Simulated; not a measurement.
Runs of the program on Cu3O2. The structure is tetragonal, space group I4/mmm (No. 139). The conventional cell has a = 4.046 Å, b = 4.046 Å, c = 7.347 Å, α = 90.00°, β = 90.00°, γ = 90.00°. Around Cu (site symmetry 4/mmm) lie 4 O at 2.02 Å. Cu (site symmetry -4m2) is surrounded by 2 O at 1.84 Å. O (site symmetry mmm) has 4 Cu at 1.84 to 2.02 Å as nearest neighbours. The cell comes from a database or a generator and needn't be the stable form of this composition.

```csv
level,cutoff (eV),gap on the mesh (eV),pressure (GPa)
LDA,420,none,(b)
RPBE,420,none,5.4
PBEsol,420,none,-6.2
BLYP,420,none,(a)
r2SCAN,500,none,-4.6
revPBE,420,none,4.1
```

Alike in all rows: task projected density of states; potentials or basis built-in PAW; no spin polarisation; cell as given; k mesh 9 × 9 × 9; smearing fermi-dirac 0.05 eV.

Task: Fill in the values left out.

Result: (a) 6.4; (b) -11.8.

Caveats: an odd number of electrons without spin polarisation forces a metal; a magnetic or distorted state may lie lower; the run has no spin polarisation; semilocal functionals often make such compounds metallic where correlation or magnetic order opens a gap, which also shifts bond lengths; the PAW data sets come from PBE, with cores solved anew for the run's functional, which leaves a small shift of forces and pressure; the density of states is complete only up to the lowest level of the last band computed.

A gap of «none» marks a metal or a gap under the smearing width.

Runs at the PBE level aren't shown here.

Time and hardware: 6 timed runs behind this (inputs of 5 atoms) took 22 to 50 s of wall time each (median 24 s), on 2 threads of Arm Neoverse V1. Launch command: `dft run input.yaml --threads 2 --pin off --max-ram 5632MiB --backend cpu --events-out ev --progress --plain --runs-dir out`. The hosts were shared, and the program was a development build.
